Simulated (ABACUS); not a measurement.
Crystal: IrRu.

```
Ir Ru
1.0
     2.72491    0.00000    0.00000
    -1.36246    2.35984    0.00000
     0.00000    0.00000    4.33070
Ir Ru
1 1
Direct
  0.00000 0.00000 0.50000
  0.66667 0.33333 0.00000
```

The cell comes from a database or a generator and needn't be the stable form of this composition.

- Program: ABACUS 3.10.1
- Task: single point
- Functional: PBE
- Potentials or basis: PseudoDojo NC SR 0.4.1 PBE standard
- Cutoff: 1143 eV
- Density cutoff: 4572 eV
- Basis: plane waves
- k mesh: 11 × 11 × 6
- Occupations: fermi-dirac, width 0.05 eV
- Spin: no spin polarisation

On this cell: pressure 5.0 GPa; largest force under 0.003 eV/Å; band gap on the k mesh none (metal or under the smearing width).

The same run follows on a disturbed copy (atoms moved at random, drawn with an rms of 0.05 Å):

```
Ir Ru
1.0
     2.72491    0.00000    0.00000
    -1.36246    2.35984    0.00000
     0.00000    0.00000    4.33070
Ir Ru
1 1
Cartesian
  0.0071 -0.0023 2.1344
  1.3331 0.7414 -0.0248
```

Problem. What changes?

Solution. The energy (extrapolated to zero smearing) moves by +5.8 meV/atom; pressure 5.1 GPa; largest force 0.409 eV/Å; band gap on the k mesh none (metal or under the smearing width).

Forces on the atoms (eV/Å):
```
Ir  -0.253 -0.312  0.073
Ru   0.253  0.312 -0.073
```

Stress tensor (GPa, compression positive):
```
 5.93  0.49 -0.05
 0.49  4.87 -0.06
-0.05 -0.06  4.61
```

Of two timed runs behind this (PBE single point; inputs of 2 atoms), the shorter needed 11 s of wall time and the longer 63 s, on 4 MPI ranks of AMD EPYC 7R43 (Zen 3). Launch command: `OMP_NUM_THREADS=1 mpirun -np 4 abacus > log`. The hosts were shared with other jobs, which can slow a run.
